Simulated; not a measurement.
# DyCuTe2 (P3m1): further runs

Aim: see how the results for DyCuTe2 move with the level of theory and the settings. Levels: LDA+U, PBEsol+U. Tasks: single point.

All numbers are computed with an electronic-structure code; they aren't measurements. Logs are shortened: lines on timing, memory, paths and dates and some standing lists are left out, and cuts for length are marked.

## (1) The crystal as given

It takes space group P3m1 (No. 156, trigonal). The conventional cell has a = 4.340 Å, b = 4.340 Å, c = 6.885 Å, α = 90.00°, β = 90.00°, γ = 120.00°. Cu (site symmetry 3m) is surrounded by 4 Te at 2.59 to 2.62 Å. Around Dy (site symmetry 3m) lie 6 Te at 3.02 to 3.14 Å. Around Te (site symmetry 3m) lie 1 Cu at 2.62 Å. Around Te (site symmetry 3m) lie 3 Cu at 2.59 Å.

The cell comes from a database or a generator and needn't be the stable form of this composition.

## (2) Single point, LDA+U, collinear spin, ferromagnetic start

input.yaml reads:

```yaml
crystal:
  lattice:
    - [4.33956725, 0.0, 0.0]
    - [-2.16978362, 3.75817548, 0.0]
    - [0.0, 0.0, 6.88476895]
  atoms:
    - { symbol: Cu, position: [0.0, 0.0, 0.63470424], spin: 0.6 }
    - { symbol: Dy, position: [0.3333333333, 0.6666666667, 0.00878323], spin: 5.0 }
    - { symbol: Te, position: [0.0, 0.0, 0.25383289] }
    - { symbol: Te, position: [0.6666666667, 0.3333333333, 0.73267865] }
hamiltonian:
  xc: lda
  pseudopotentials: { kind: paw }
  hubbard:
    sites:
      - { species: Cu, l: d, u_eff: 4.0 }
      - { species: Dy, l: f, u_eff: 4.0 }
magnetization:
  spin_polarized: true
kpoints:
  mp_grid: { grid: [5, 5, 3] }
scf:
  occupations: { method: gaussian, width: 0.05 }
output:
  forces: true
  stress: true
  eigenvalues: true
  write_density: true
  write_potential: true
  elf: true
  volumetric_format: npy
```

Potentials or basis: built-in PAW.

On the command line:

```bash
$ dft run input.yaml --threads 2 --pin off --max-ram 5632MiB --backend cpu --events-out ev --progress --plain --runs-dir out
```

The log of the run:

```text
Warning: RAYON_NUM_THREADS=2 ignored (pool sized by the plan → 2); use --threads N
Cu: projections on atomic orbitals take those of the free atom [Ne] 3s2 3p6 3d10 4s1, of charge +0.00 (hamiltonian.pseudopotentials.projection_atoms); the dataset's partial waves leave at most 2.0e-6 of an orbital's norm unspanned inside its sphere
Dy: projections on atomic orbitals take those of the free atom [Kr 4d10] 4f10 5s2 5p6 5d0 6s2, of charge +0.00 (hamiltonian.pseudopotentials.projection_atoms); the dataset's partial waves leave at most 3.1e-4 of an orbital's norm unspanned inside its sphere
Te: projections on atomic orbitals take those of the free atom [Kr] 4d10 5s2 5p4, of charge +0.00 (hamiltonian.pseudopotentials.projection_atoms); the dataset's partial waves leave at most 7.8e-6 of an orbital's norm unspanned inside its sphere
Engine: dft, aarch64-unknown-linux-gnu
Pseudopotentials: kind: paw
Pseudopotential: Cu, paw, valence charge 19, recommended cutoff 420 eV (normal), Cu.paw
Pseudopotential: Dy, paw, valence charge 20, recommended cutoff 420 eV (normal), Dy.paw
Pseudopotential: Te, paw, valence charge 16, recommended cutoff 420 eV (normal), Te.paw
Functional definition: SPW92
  exchange = slater_x
  correlation = pw_c
Crystal: 4 atoms, lattice volume = 112.283 Å³
Basis set: ecut = 420 eV, 2213 PW (Γ)
Bands: 46, of which v1, the nominal top of the filled ones, is band 36 counted from 1 (35 counted from 0)
Symmetry: 6 space group operations
Space group: P3m1 (ITA 156), of the structure as read, at distance tolerance 4.8e-5 Å
Magnetic group: BNS 156.49 (UNI 1279), of the structure as read, at distance tolerance 4.8e-5 Å
k-points: 12 of 75 (time reversal used)
Non-local potential: Cu, projectors of the file, l = 0: 3, l = 1: 2, l = 2: 3, l = 3: 1
Non-local potential: Dy, projectors of the file, l = 0: 3, l = 1: 2, l = 2: 2, l = 3: 3
Non-local potential: Te, projectors of the file, l = 0: 2, l = 1: 2, l = 2: 2, l = 3: 2
PAW form: soft (Blöchl's): semilocal exchange-correlation on the pseudo side does not see the compensation charge
PAW frozen core: Cu, regenerated for the run's functional, and the local potential with it (the file was generated under x = pbe(κ = 0.804, μ = 0.2195149727645171), c = pbe(β = 0.06672455060314922))
PAW frozen core: Dy, regenerated for the run's functional, and the local potential with it (the file was generated under x = pbe(κ = 0.804, μ = 0.2195149727645171), c = pbe(β = 0.06672455060314922))
PAW frozen core: Te, regenerated for the run's functional, and the local potential with it (the file was generated under x = pbe(κ = 0.804, μ = 0.2195149727645171), c = pbe(β = 0.06672455060314922))
PAW one-centre angular grid: Cu, 590 points (default); XC on 64 Gauss nodes
PAW one-centre angular grid: Dy, 590 points (default); XC on 64 Gauss nodes
PAW one-centre angular grid: Te, 590 points (default); XC on 64 Gauss nodes
Initial density: superposition of atomic densities (chi_scale 0.1, normalization cell, long waves kept (reshape's long-wave potential 0.05 eV rms))
Starting moments: Σ|m| = 5.6 μB on 2 of 4 sites
Initial wavefunctions: pseudopotential atomic-orbital guess
Functional: x = slater, c = lda
SCF iter   1: F=—  HF=-30618.799297 eV  |F-HF|=—  |Δ(HF+E_count)|=         —  Δρ=5.07e-1 (↑2.41e-1 ↓5.07e-1)  dr2=7.19e2  dr2_m=2.48e1  M=2.587 μB ∫|m|=2.778 μB  β_m=0.30  ethr=3.10e-3  ⟨swp⟩=7.2  Hψ=4780  notcnv=0
preconditioner: auto → Kerker (q_TF=auto, 2.528 Å⁻¹)  [metal: Δε(μ)=0.021 eV  Ē_g=7.172 eV  σ=0.050 eV  W_gap=0.23  n_scr=34 (ndim 8)  ℏωp=20.7 eV  f_vac=0.045  D(μ)=6.37/eV (n_scr^D=54)]
spin=Collinear: Kerker preconditioning applied to the charge; magnetization (m = ρ↑ − ρ↓) channel mixes plain (no charge-response kernel on spin).
SCF iter   2: F=—  HF=-30701.719561 eV  |F-HF|=—  |Δ(HF+E_count)|=    8.29e1  Δρ=6.13e-1 (↑6.13e-1 ↓4.61e-1)  dr2=1.09e3  dr2_m=1.15e1  M=0.829 μB ∫|m|=0.863 μB  β_m=0.30  ethr=3.10e-3  ⟨swp⟩=9.8  Hψ=4077  notcnv=0  defer=99
preconditioner: auto → Resta (q_TF=auto, 2.528 Å⁻¹)  ε∞=3.3  [insulator: Δε(μ)=0.060 eV  Ē_g=14.115 eV  σ=0.050 eV  W_gap=0.54  n_scr=34 (ndim 8)  ℏωp=21.6 eV  f_vac=0.040  D(μ)=2.68/eV (n_scr^D=22)  ε∞_Penn≈3.3]
spin=Collinear: Resta preconditioning applied to the charge; magnetization (m = ρ↑ − ρ↓) channel mixes plain (no charge-response kernel on spin).
SCF iter   3: F=—  HF=-30614.845255 eV  |F-HF|=—  |Δ(HF+E_count)|=    8.69e1  Δρ=3.28e-1 (↑1.86e-1 ↓3.28e-1)  dr2=2.73e2  dr2_m=5.65e0  M=0.557 μB ∫|m|=0.557 μB  β_m=0.30  ethr=3.10e-3  ⟨swp⟩=4.9  Hψ=3507  notcnv=0  defer=64
SCF iter   4: F=—  HF=-30601.441920 eV  |F-HF|=—  |Δ(HF+E_count)|=    1.34e1  Δρ=3.36e-1 (↑1.48e-1 ↓3.36e-1)  dr2=4.53e1  dr2_m=5.65e1  M=5.880 μB ∫|m|=5.946 μB  β_m=0.30  ethr=3.10e-3  ⟨swp⟩=4.3  Hψ=3061  notcnv=0  defer=78
SCF iter   5: F=—  HF=-30599.241614 eV  |F-HF|=—  |Δ(HF+E_count)|=    2.20e0  Δρ=1.11e-1 (↑1.11e-1 ↓5.71e-2)  dr2=6.20e0  dr2_m=6.45e0  M=4.065 μB ∫|m|=4.081 μB  β_m=0.30  ethr=3.10e-3  ⟨swp⟩=4.4  Hψ=2998  notcnv=0  defer=38
SCF iter   6: F=—  HF=-30600.635649 eV  |F-HF|=—  |Δ(HF+E_count)|=    1.39e0  Δρ=1.37e-1 (↑8.24e-2 ↓1.37e-1)  dr2=4.33e0  dr2_m=1.21e1  M=5.000 μB ∫|m|=5.060 μB  β_m=0.30  ethr=3.10e-3  ⟨swp⟩=2.8  Hψ=1749  notcnv=0  defer=47
SCF iter   7: F=—  HF=-30602.034769 eV  |F-HF|=—  |Δ(HF+E_count)|=    1.40e0  Δρ=1.07e-1 (↑5.06e-2 ↓1.07e-1)  dr2=4.10e0  dr2_m=6.26e0  M=5.000 μB ∫|m|=5.109 μB  β_m=0.30  ethr=3.10e-3  ⟨swp⟩=2.6  Hψ=1479  notcnv=0  defer=70
SCF iter   8: F=—  HF=-30602.243753 eV  |F-HF|=—  |Δ(HF+E_count)|=   2.09e-1  Δρ=7.21e-2 (↑3.63e-2 ↓7.21e-2)  dr2=1.57e0  dr2_m=2.96e0  M=5.000 μB ∫|m|=5.061 μB  β_m=0.30  ethr=3.10e-3  ⟨swp⟩=3.2  Hψ=1772  notcnv=0  defer=70
Mixer restart at iter 8: flushing history
spin-set hold released at iteration 8 (site moments contracting): the magnetisation degrees of freedom join the quasi-Newton model from the next iteration; the mixer history was flushed
[... 59 lines left out ...]
SCF 4 converged in 8 iterations: F = -30602.779731 eV  dr2 = 1.77e-9
iter 1 solved again at ethr=2.50e-12 eV; its pass at ethr=3.10e-3 eV (dr2=1.77e-9 eV) is discarded
SCF iter   1: F=—  HF=-30602.779731 eV  |F-HF|=—  |Δ(HF+E_count)|=         —  Δρ=8.12e-7 (↑8.12e-7 ↓7.48e-7)  dr2=1.77e-9  dr2_m=5.16e-11  M=4.920 μB ∫|m|=4.971 μB  β_m=0.30  ethr=2.50e-12  ⟨swp⟩=3.0  Hψ=12960  notcnv=0
preconditioner: auto → Resta (q_TF=auto, 2.528 Å⁻¹)  ε∞=6.4  [insulator: Δε(μ)=0.176 eV  Ē_g=9.294 eV  σ=0.050 eV  W_gap=0.83  n_scr=34 (ndim 8)  ℏωp=21.6 eV  f_vac=0.074  D(μ)=2.60/eV (n_scr^D=22)  ε∞_Penn≈6.4]
spin=Collinear: Resta preconditioning applied to the charge; magnetization (m = ρ↑ − ρ↓) channel mixes plain (no charge-response kernel on spin).
SCF iter   2: F=-30602.779731 eV  HF=-30602.779731 eV  |F-HF|=3.64e-10  |Δ(HF+E_count)|=  3.97e-10  Δρ=4.32e-7 (↑4.32e-7 ↓3.98e-7)  dr2=4.81e-10  dr2_m=4.07e-11  M=4.920 μB ∫|m|=4.971 μB  ethr=2.49e-12  ⟨swp⟩=9.5  Hψ=19679  notcnv=0
SCF 5 converged in 2 iterations: F = -30602.779731 eV  dr2 = 4.81e-10
iter 1 solved again at ethr=1.00e-12 eV; its pass at ethr=1.41e-6 eV (dr2=4.81e-10 eV) is discarded
SCF iter   1: F=—  HF=-30602.779731 eV  |F-HF|=—  |Δ(HF+E_count)|=         —  Δρ=4.32e-7 (↑4.32e-7 ↓3.98e-7)  dr2=4.81e-10  dr2_m=4.07e-11  M=4.920 μB ∫|m|=4.971 μB  ethr=1.00e-12  ⟨swp⟩=1.0  Hψ=15766  notcnv=0
spin=Collinear: Resta preconditioning applied to the charge; magnetization (m = ρ↑ − ρ↓) channel mixes plain (no charge-response kernel on spin).
SCF iter   2: F=—  HF=-30602.779720 eV  |F-HF|=—  |Δ(HF+E_count)|=   1.03e-5  Δρ=1.40e-5 (↑1.40e-5 ↓1.14e-5)  dr2=2.46e-7  dr2_m=1.18e-8  M=4.920 μB ∫|m|=4.971 μB  ethr=1.41e-6  ⟨swp⟩=1.5  Hψ=10034  notcnv=0
SCF iter   3: F=—  HF=-30602.779731 eV  |F-HF|=—  |Δ(HF+E_count)|=   1.02e-5  Δρ=5.48e-6 (↑1.21e-6 ↓5.48e-6)  dr2=6.08e-8  dr2_m=4.99e-9  M=4.920 μB ∫|m|=4.971 μB  ethr=1.41e-10  ⟨swp⟩=2.0  Hψ=8941  notcnv=0
SCF iter   4: F=-30602.779731 eV  HF=-30602.779731 eV  |F-HF|=1.75e-10  |Δ(HF+E_count)|=   9.62e-8  Δρ=2.18e-7 (↑2.18e-7 ↓2.18e-7)  dr2=2.77e-10  dr2_m=9.36e-12  M=4.920 μB ∫|m|=4.971 μB  ethr=1.41e-10  ⟨swp⟩=1.6  Hψ=7403  notcnv=0
an SCF along what the orbitals of the run's state read of its open shells (or to have them read: on a GPU, or by another smearing), with 5 of the crystal's symmetry operations given up (38 k-points in place of 12), reached no lower state that the run goes on to. This is no proof of a minimum
SCF converged after 2 iterations
Stability not told: the SCF's own minimisation came to no verdict on its close; the lowest value that the minimisation read is 4.4e-3 (residual 5.3e-3): no lower mode is shown, and none is ruled out
Magnetization: 4.9200 μB (37.9600 up, 33.0400 down)
Absolute magnetization: 4.9706 μB (∫|ρ↑−ρ↓|, with the PAW one-centre terms)
Spin contamination: 0.0218 ħ² per cell (⟨S²⟩ above its minimum at these occupations)
Per-site moments (μB) at R_I (Å): [(-0.00048727955316290537, 1.0702982911208507), (4.884518984274606, 1.2459700559909344), (-0.009072199308411816, 1.0816621383251406), (-0.0033146273332966894, 1.0702982911208507)]
Free energy (F): -30602.779731 eV
Harris-Foulkes:  -30602.779731 eV  (|F-HF|=3.64e-10)
Internal energy: -30602.776483 eV  (E = F + TS)
E sigma→0 (E₀):  -30602.778107 eV
Entropy (-TS):   -0.003248 eV (-0.812 meV/atom)
Fermi energy:    9.752817 eV
--- Per-component energies (eV) ---
  E_band       = -1062.901498
  E_kinetic    = 1037.742422
  E_local      = -11973.567545  (includes V_loc(G=0)·N_el)
  E_nonlocal   = 564.325629
  E_hartree    = 5723.370045
  E_xc         = -519.942015
  E_vxc        = -537.355621  (∫ρ·V_xc dr)
  E_hubbard    = 0.634751  (on-site DFT+U / exact-exchange correction)
  E_vhub       = -36.797422  (the Hubbard potential's part of the band-sum identity)
  E_paw        = -17312.229968  (= ΣΔE_a)
  E_vpaw       = -1563.988810  (= ΣTr[D̂ρ^β])
  E_aug_tail   = -0.000175  (compensation charges beyond the density's cutoff)
  E_ewald      = -8126.491130
  E_core_change = 3.381503  (= ΣΔE_core)
  E_smearing   = -0.003248  (= −TS)
  E_closure    = 0.000000  (closes the sum)
  Σ components = -30602.779731   (vs F -30602.779731, Δ=0.00e0)
--- Forces (eV/Å), atoms counted from 1 ---
  atom   1  Cu     0.00289902     0.00125644    -0.09257959
  atom   2  Dy    -0.00328196     0.00004028    -0.02017171
  atom   3  Te     0.01760357     0.00463428    -0.00203055
  atom   4  Te    -0.01722021    -0.00593099     0.11478676
  max |Σ_I F_I| component: 4.91e-6 eV/Å
--- Stress (GPa, compression-positive) ---
       -3.281358      -0.004908       0.138627
       -0.004925      -3.280698       0.049144
        0.138637       0.049143      -3.462066
  P = ⅓ Tr σ = -3.3414 GPa (-33.414 kbar)
--- Band table (eV; the first three rows and the last of 76) ---
  k-point 0 ↑: bands = ["-100.9818", "-58.8431", "-58.8414", "-58.8098", "-38.2651", "-26.8048", "-26.8038", "-26.7582", "-26.7556", "-26.7412", "-26.0438", "-26.0324", "-26.0316", "-25.9929", "-25.9917", "-14.0019", "-13.9556", "-13.8487", "-2.2142", "-0.7473", "2.5311", "2.5439", "2.5538", "2.7089", "2.8542", "3.4370", "3.5994", "5.0280", "5.1152", "5.1166", "5.7564", "5.8146", "5.8161", "8.0660", "8.0759", "9.9220", "9.9258", "9.9984", "11.2888", "11.5495", "11.6026", "11.6305", "13.0595", "13.0862", "13.4292", "15.7303"]
  k-point 1 ↑: bands = ["-100.9818", "-58.8431", "-58.8414", "-58.8098", "-38.2651", "-26.8048", "-26.8038", "-26.7582", "-26.7556", "-26.7412", "-26.0438", "-26.0324", "-26.0316", "-25.9929", "-25.9917", "-14.0020", "-13.9557", "-13.8487", "-2.1030", "-0.9357", "2.5311", "2.5396", "2.5477", "2.7080", "2.8514", "3.4350", "3.5993", "5.0700", "5.1104", "5.1117", "5.8091", "5.8105", "6.4275", "8.2595", "8.2702", "8.4237", "9.5162", "9.5194", "11.2082", "11.5435", "11.5640", "12.7071", "13.7734", "13.7982", "14.4528", "15.6074"]
  k-point 2 ↑: bands = ["-100.9818", "-58.8431", "-58.8414", "-58.8098", "-38.2645", "-26.8049", "-26.8034", "-26.7582", "-26.7556", "-26.7410", "-26.0436", "-26.0324", "-26.0316", "-25.9925", "-25.9915", "-14.0123", "-13.9518", "-13.8719", "-1.9819", "-0.6979", "2.5321", "2.5428", "2.5561", "2.7017", "2.8577", "3.4440", "3.5936", "4.9642", "5.2000", "5.3510", "5.7646", "5.8087", "5.8839", "7.3052", "8.0437", "8.1124", "9.1324", "9.4135", "11.1011", "11.8029", "12.2828", "13.0801", "13.3956", "13.9553", "14.7958", "15.8300"]
  k-point 37 ↓: bands = ["-100.9814", "-58.8430", "-58.8420", "-58.8084", "-36.2303", "-26.8054", "-26.8047", "-26.7588", "-26.7567", "-26.7414", "-26.0455", "-26.0347", "-26.0339", "-25.9951", "-25.9938", "-12.5416", "-12.4835", "-12.4214", "-1.6033", "-0.6079", "4.7014", "5.2022", "5.4613", "5.6224", "5.8158", "6.2228", "6.3266", "6.3996", "6.8265", "7.4950", "7.9304", "8.4078", "8.7291", "9.8289", "10.3235", "10.4622", "10.6946", "10.8109", "11.8232", "12.2618", "13.0213", "13.6004", "14.1015", "14.4333", "15.6843", "15.8897"]
Occupation matrices written to <dir>
```

Wall time 8.9 min (2 threads of Arm Neoverse V1, shared host); peak memory 1.2 GiB.

Results:

- Free energy: -30602.7797 eV
- Pressure: -3.3 GPa
- Band gap on the k mesh: none (metal or under the smearing width)
- Net moment: 4.92 μB per cell
- Absolute moment: 4.97 μB per cell
- Site moments: Cu -0.00; Dy +4.88; Te -0.01, -0.00 μB

Stress tensor (GPa, compression positive):
```
-3.28  0.00  0.14
 0.00 -3.28  0.05
 0.14  0.05 -3.46
```

Levels at points of the mesh, in eV from the Fermi level:
Spin up:
| k point | band 34 | band 35 | band 36 | band 37 | band 38 | band 39 | band 40 | band 41 | band 42 | band 43 |
| --- | --- | --- | --- | --- | --- | --- | --- | --- | --- | --- |
| (0.00, 0.00, 0.00) | -1.69 | -1.68 | 0.17 | 0.17 | 0.25 | 1.54 | 1.80 | 1.85 | 1.88 | 3.31 |
Spin down:
```tsv
k point	band 31	band 32	band 33	band 34	band 35	band 36
(0.00, 0.00, 0.00)	-0.37	-0.14	0.09	0.58	0.77	0.85
```

Eigenvalues of the final occupation matrices:
```
  site  spin  trace                         eigenvalues
site 1     1   4.94            0.98 0.99 0.99 0.99 0.99
site 1     2   4.94            0.98 0.99 0.99 0.99 0.99
site 2     1   6.98  1.00 1.00 1.00 1.00 1.00 1.00 1.00
site 2     2   2.18  0.01 0.01 0.01 0.03 0.13 1.00 1.00
```

Caveat: the magnetic or orbital state may not be the lowest; spin-orbit coupling is left out, which moves the levels of the heavy elements; a cell with one magnetic atom can't hold antiferromagnetic order, which such compounds often take; the PAW data sets come from PBE, with cores solved anew for the run's functional, which leaves a small shift of forces and pressure. The state reached can hang on the start; a lower one may exist.

## (3) Single point, PBEsol+U, collinear spin, ferromagnetic start

input.yaml, as its differences from that of step 2:

```diff
@@ -11,3 +11,3 @@
 hamiltonian:
-  xc: lda
+  xc: pbesol
   pseudopotentials: { kind: paw }
@@ -15,4 +15,4 @@
     sites:
-      - { species: Cu, l: d, u_eff: 4.0 }
-      - { species: Dy, l: f, u_eff: 4.0 }
+      - { species: Cu, l: d, u_eff: 3.0 }
+      - { species: Dy, l: f, u_eff: 3.0 }
 magnetization:
@@ -27,5 +27 @@
   eigenvalues: true
-  write_density: true
-  write_potential: true
-  elf: true
-  volumetric_format: npy
```

Potentials or basis: built-in PAW.

On the command line:

```bash
$ dft run input.yaml --threads 2 --pin off --max-ram 5632MiB --backend cpu --events-out ev --progress --plain --runs-dir out
```

Wall time 6.5 min (2 threads of Arm Neoverse V1, shared host); peak memory 1.2 GiB.

The run converged. Its results:

| Quantity | Value |
| --- | --- |
| Free energy | -30890.7322 eV |
| Pressure | -1.5 GPa |
| Band gap on the k mesh | none (metal or under the smearing width) |
| Net moment | 4.92 μB per cell |
| Absolute moment | 4.95 μB per cell |
| Site moments | Cu +0.00; Dy +4.86; Te -0.00, +0.00 μB |

Stress tensor (GPa, compression positive):
```
-1.24  0.00  0.00
 0.00 -1.59 -0.09
 0.00 -0.09 -1.58
```

Levels at points of the mesh, in eV from the Fermi level:
Spin up:
```
           k point  band 35  band 36  band 37  band 38  band 39  band 40  band 41  band 42
(0.00, 0.00, 0.00)    -1.49     0.31     0.33     0.39     1.70     2.02     2.05     2.06
```
Spin down:
```tsv
k point	band 29	band 30	band 31	band 32	band 33	band 34	band 35	band 36	band 37	band 38
(0.00, 0.00, 0.00)	-1.40	-1.40	-0.34	0.04	0.24	0.73	0.83	0.97	1.35	1.36
```

Eigenvalues of the final occupation matrices:
```csv
site,spin,trace,eigenvalues
site 1,1,4.93,0.98 0.98 0.98 0.99 0.99
site 1,2,4.93,0.98 0.98 0.98 0.99 0.99
site 2,1,6.98,1.00 1.00 1.00 1.00 1.00 1.00 1.00
site 2,2,2.21,0.00 0.01 0.01 0.03 0.16 1.00 1.00
```

Caveat: the magnetic or orbital state may not be the lowest; spin-orbit coupling is left out, which moves the levels of the heavy elements; a cell with one magnetic atom can't hold antiferromagnetic order, which such compounds often take; the PAW data sets come from PBE, with cores solved anew for the run's functional, which leaves a small shift of forces and pressure. The state reached can hang on the start; a lower one may exist.

[end of part 1 of 2]
